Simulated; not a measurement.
# C₃H₁₀OZr: single points with varied inputs, part 2 of 2

Gaussian basis; the settings change from run to run. The steps go on from the part before.

## 8. r2SCANh/ANO-RCC-VTZP

This run has charge -1, multiplicity 2, restricted open-shell orbitals, D3(BJ) with three-body dispersion, high accuracy.

The input, in.yaml:

```yaml
crystal:
  periodic: [false, false, false]
  atoms:
    - {symbol: C, position_ang: [-1.843645, 0.559950, 0.878470]}
    - {symbol: Zr, position_ang: [0.050378, 0.302669, -0.261588]}
    - {symbol: C, position_ang: [1.735702, 0.229465, 1.190170]}
    - {symbol: C, position_ang: [-0.035114, -1.645084, -1.334746]}
    - {symbol: O, position_ang: [0.291242, 1.739313, -1.495963]}
    - {symbol: H, position_ang: [-1.748228, 0.080393, 1.862557]}
    - {symbol: H, position_ang: [-2.122712, 1.605310, 1.046871]}
    - {symbol: H, position_ang: [-2.680381, 0.073869, 0.360188]}
    - {symbol: H, position_ang: [1.523933, 0.857078, 2.065535]}
    - {symbol: H, position_ang: [1.865491, -0.799931, 1.552054]}
    - {symbol: H, position_ang: [2.694661, 0.556107, 0.774573]}
    - {symbol: H, position_ang: [-0.659269, -2.350532, -0.768916]}
    - {symbol: H, position_ang: [0.965957, -2.088738, -1.413943]}
    - {symbol: H, position_ang: [-0.447262, -1.578539, -2.346937]}
    - {symbol: H, position_ang: [0.409237, 2.458692, -2.108304]}
basis:
  gaussian: {orbitals: ANO-RCC-VTZP}
total_charge: -1
magnetization: {spin_polarized: false, initial_magnetization: 1}
hamiltonian: {xc: {name: r2SCANh}, dispersion: d3bjatm}
accuracy: high
output: {forces: true}
```

Started as:

```console
> dft run in.yaml --threads 2 --pin off --events-out ev --progress --plain --max-ram 32768MiB --backend cuda --devices 0, --max-vram 18GiB
```

The program printed:

```text
Functional definition: r2SCANh
  name "r2SCANh"
  cite "Bursch, Neugebauer, Ehlert & Grimme, J. Chem. Phys. 156, 134105 (2022) doi:10.1063/5.0086040"
  cite "Furness, Kaplan, Ning, Perdew & Sun, J. Phys. Chem. Lett. 11, 8208 (2020) doi:10.1021/acs.jpclett.0c02405"
  cite "Furness, Kaplan, Ning, Perdew & Sun, J. Phys. Chem. Lett. 11, 9248 (2020) doi:10.1021/acs.jpclett.0c03077"
  parent r2scan
  parameter a = 0.1
  parameter k0 = 0.174
  parameter k1 = 0.065
  parameter a1 = 4.9479
  exchange = (1 - a)*r2scan_x(k0 = k0, k1 = k1, a1 = a1) + a*exact_x
  correlation = r2scan_c
6349 factors; integrals over basis functions are off by at most 4.6e-9 eV
mean field evaluation 1: about -103222.0930 eV, gradient 8.8e1 eV
mean field evaluation 2: about -103222.1701 eV, gradient 8.8e1 eV
mean field evaluation 4: about -103237.2403 eV, gradient 2.7e1 eV
mean field evaluation 8: about -103239.8452 eV, gradient 4.0e0 eV
mean field evaluation 16: about -103239.9303 eV, gradient 3.6e-2 eV
mean field evaluation 32: about -103239.9303 eV, gradient 6.8e-7 eV
mean field evaluation 64: about -103239.4137 eV, gradient 5.4e0 eV
mean field evaluation 96: about -103217.5978 eV, gradient 8.0e1 eV
mean field -103239.93030128 eV, -3793.9974600338 hartree, gradient 7.9e-8 eV, S^2 0.750000; 12 other end points of the search recorded, 0 dependent functions left out
the calculation of the forces begins
reference -103239.93033009 eV, -3793.9974610927 hartree; 39, 38 occupied and 289, 290 virtual orbitals, 6349 factors
Total energy: -103240.02434036 eV, -3794.0009159063 hartree
Relativity: scalar
Atom 0 at    -1.843645     0.559950     0.878470 Å, force    -0.187498     0.018171     0.131217 eV/Å
Atom 1 at     0.050378     0.302669    -0.261588 Å, force     0.058513     0.364526    -0.311731 eV/Å
Atom 2 at     1.735702     0.229465     1.190170 Å, force     0.171638    -0.025706     0.151217 eV/Å
Atom 3 at    -0.035114    -1.645084    -1.334746 Å, force    -0.018402    -0.207957    -0.098812 eV/Å
Atom 4 at     0.291242     1.739313    -1.495963 Å, force    -0.127666    -0.776359     0.663178 eV/Å
Atom 5 at    -1.748228     0.080393     1.862557 Å, force     0.006264    -0.002659    -0.037136 eV/Å
Atom 6 at    -2.122712     1.605310     1.046871 Å, force     0.015107     0.009079    -0.029862 eV/Å
Atom 7 at    -2.680381     0.073869     0.360188 Å, force     0.028323     0.013385     0.004369 eV/Å
Atom 8 at     1.523933     0.857078     2.065535 Å, force    -0.001648    -0.010115    -0.029327 eV/Å
Atom 9 at     1.865491    -0.799931     1.552054 Å, force    -0.024433     0.027025    -0.008476 eV/Å
Atom 10 at     2.694661     0.556107     0.774573 Å, force    -0.017098     0.021985    -0.020185 eV/Å
Atom 11 at    -0.659269    -2.350532    -0.768916 Å, force     0.027675     0.026588     0.001108 eV/Å
Atom 12 at     0.965957    -2.088738    -1.413943 Å, force    -0.022078     0.021163     0.004111 eV/Å
Atom 13 at    -0.447262    -1.578539    -2.346937 Å, force     0.011793     0.032130    -0.003370 eV/Å
Atom 14 at     0.409237     2.458692    -2.108304 Å, force     0.079510     0.488743    -0.416299 eV/Å
Dipole moment:    -0.146850    -0.892652     0.762319 e Å
```

Run time: 2 min. Hardware: 1 × H100 (card shared with other runs) with 2 threads of AMD EPYC 7R13, shared host; peak host memory 2.4 GiB.

Largest force 1.029 eV/Å.

## 9. BLYP/def2-TZVPD

This run has charge +1, multiplicity 2, restricted open-shell orbitals.

in.yaml: that of step 8 with these lines changed.

```diff
@@ -19,7 +19,6 @@
 basis:
-  gaussian: {orbitals: ANO-RCC-VTZP}
-total_charge: -1
+  gaussian: {orbitals: def2-TZVPD}
+total_charge: 1
 magnetization: {spin_polarized: false, initial_magnetization: 1}
-hamiltonian: {xc: {name: r2SCANh}, dispersion: d3bjatm}
-accuracy: high
+hamiltonian: {xc: {name: BLYP}}
 output: {forces: true}
```

Launched as before.

The program printed:

```text
Functional definition: BLYP
  name "BLYP"
  cite "Becke, Phys. Rev. A 38, 3098 (1988) doi:10.1103/PhysRevA.38.3098"
  cite "Lee, Yang & Parr, Phys. Rev. B 37, 785 (1988) doi:10.1103/PhysRevB.37.785"
  parameter beta = 0.0042
  parameter a = 0.04918
  parameter b = 0.132
  parameter c = 0.2533
  parameter d = 0.349
  exchange = b88_x(beta = beta)
  correlation = lyp_c(a = a, b = b, c = c, d = d)
1537 factors; their error is unknown
mean field evaluation 1: about -6549.2857 eV, gradient 1.5e2 eV
mean field evaluation 2: about -6270.2326 eV, gradient 3.3e2 eV
mean field evaluation 4: about -6565.4619 eV, gradient 1.1e2 eV
mean field evaluation 8: about -6592.5891 eV, gradient 2.1e1 eV
mean field evaluation 16: about -6549.2863 eV, gradient 1.5e2 eV
mean field evaluation 32: about -6594.0068 eV, gradient 2.3e-5 eV
mean field evaluation 64: about -6593.3067 eV, gradient 4.3e0 eV
mean field evaluation 96: about -6504.6478 eV, gradient 1.3e2 eV
mean field evaluation 128: about -6590.4510 eV, gradient 9.9e0 eV
mean field -6594.00765082 eV, -242.3253115886 hartree, gradient 1.3e-5 eV, S^2 0.750000; 14 other end points of the search recorded, 0 dependent functions left out
the calculation of the forces begins
reference -6594.00813164 eV, -242.3253292584 hartree; 24, 23 occupied and 257, 258 virtual orbitals, 1537 factors
Total energy: -6594.00813164 eV, -242.3253292584 hartree
Atom 0 at    -1.843645     0.559950     0.878470 Å, force    -0.735418     0.384626     0.953687 eV/Å
Atom 1 at     0.050378     0.302669    -0.261588 Å, force     0.093971     0.384111    -0.822367 eV/Å
Atom 2 at     1.735702     0.229465     1.190170 Å, force     0.632832     0.229950     1.039030 eV/Å
Atom 3 at    -0.035114    -1.645084    -1.334746 Å, force    -0.037101    -1.580399    -0.978201 eV/Å
Atom 4 at     0.291242     1.739313    -1.495963 Å, force    -0.179865    -1.014691     0.984099 eV/Å
Atom 5 at    -1.748228     0.080393     1.862557 Å, force     0.292923    -0.120400     0.111232 eV/Å
Atom 6 at    -2.122712     1.605310     1.046871 Å, force     0.162521     0.229600    -0.095005 eV/Å
Atom 7 at    -2.680381     0.073869     0.360188 Å, force     0.101294    -0.185558    -0.472245 eV/Å
Atom 8 at     1.523933     0.857078     2.065535 Å, force    -0.193695     0.150249     0.043820 eV/Å
Atom 9 at     1.865491    -0.799931     1.552054 Å, force    -0.295379    -0.296508    -0.131951 eV/Å
Atom 10 at     2.694661     0.556107     0.774573 Å, force    -0.005141     0.178321    -0.428442 eV/Å
Atom 11 at    -0.659269    -2.350532    -0.768916 Å, force    -0.178025     0.204414     0.395689 eV/Å
Atom 12 at     0.965957    -2.088738    -1.413943 Å, force     0.301006     0.261339     0.145052 eV/Å
Atom 13 at    -0.447262    -1.578539    -2.346937 Å, force    -0.084329     0.404632    -0.115944 eV/Å
Atom 14 at     0.409237     2.458692    -2.108304 Å, force     0.124404     0.770315    -0.628454 eV/Å
Dipole moment:    -0.013370    -0.134618    -0.011669 e Å
```

It took 14 s on 1 × H100 (card shared with other runs) with 2 threads of AMD EPYC 7R13, shared host; peak host memory 0.92 GiB.

Largest force 1.859 eV/Å.

## 10. The runs in one table

| level | charge | multiplicity | geometry | functions | energy (eV) | time |
| --- | --- | --- | --- | --- | --- | --- |
| wB97M-V/def2-mTZVP | 0 | 1 | relaxed | 144 | -6601.968 | 16 s |
| BCCD(T)/def2-mTZVPP | -1 | 2 | shaken | 164 | -6573.717 | 24 s |
| B97/def2-TZVPP | 0 | 1 | relaxed | 320 | -6604.097 | 18 s |
| r2SCAN50/def2-SVP | 0 | 1 | relaxed | 137 | -6593.668 | 3.9 s |
| B97/def2-mTZVPP | 0 | 3 | relaxed, point charge | 164 | -6599.167 | 84 s |
| BHLYP/x2c-TZVPPall | 0 | 1 | relaxed | 343 | -103242.900 | 6 s |
| r2SCANh/ANO-RCC-VTZP | -1 | 2 | relaxed | 328 | -103240.024 | 2 min |
| BLYP/def2-TZVPD | 1 | 2 | relaxed | 281 | -6594.008 | 14 s |

## 11. What came out

This closing draws on all 2 parts.

| quantity | value |
| --- | --- |
| runs | 8 |
| quickest | r2SCAN50/def2-SVP, 3.9 s |
| slowest | r2SCANh/ANO-RCC-VTZP, 2 min |
| spread of total energies, same state and geometry | 96649.2 eV |
| dipole, same state and geometry | 1.26 to 1.37 D |

What this shows: r2SCANh/ANO-RCC-VTZP took 30 times as long as r2SCAN50/def2-SVP. The jobs differ in tasks and options as well as level. Total energies at one charge and spin differ by 96649 eV between levels, so only differences within one level mean anything. Some of these runs are scalar-relativistic and others not, which shifts the totals of all-electron atoms past neon by eV; core potentials, where a basis has them, take the core out of the total altogether. At the PBE0-D4/def2-TZVP geometry and in the same state, runs without warnings or point charges leave forces up to 0.61 eV/Å (BHLYP/x2c-TZVPPall).
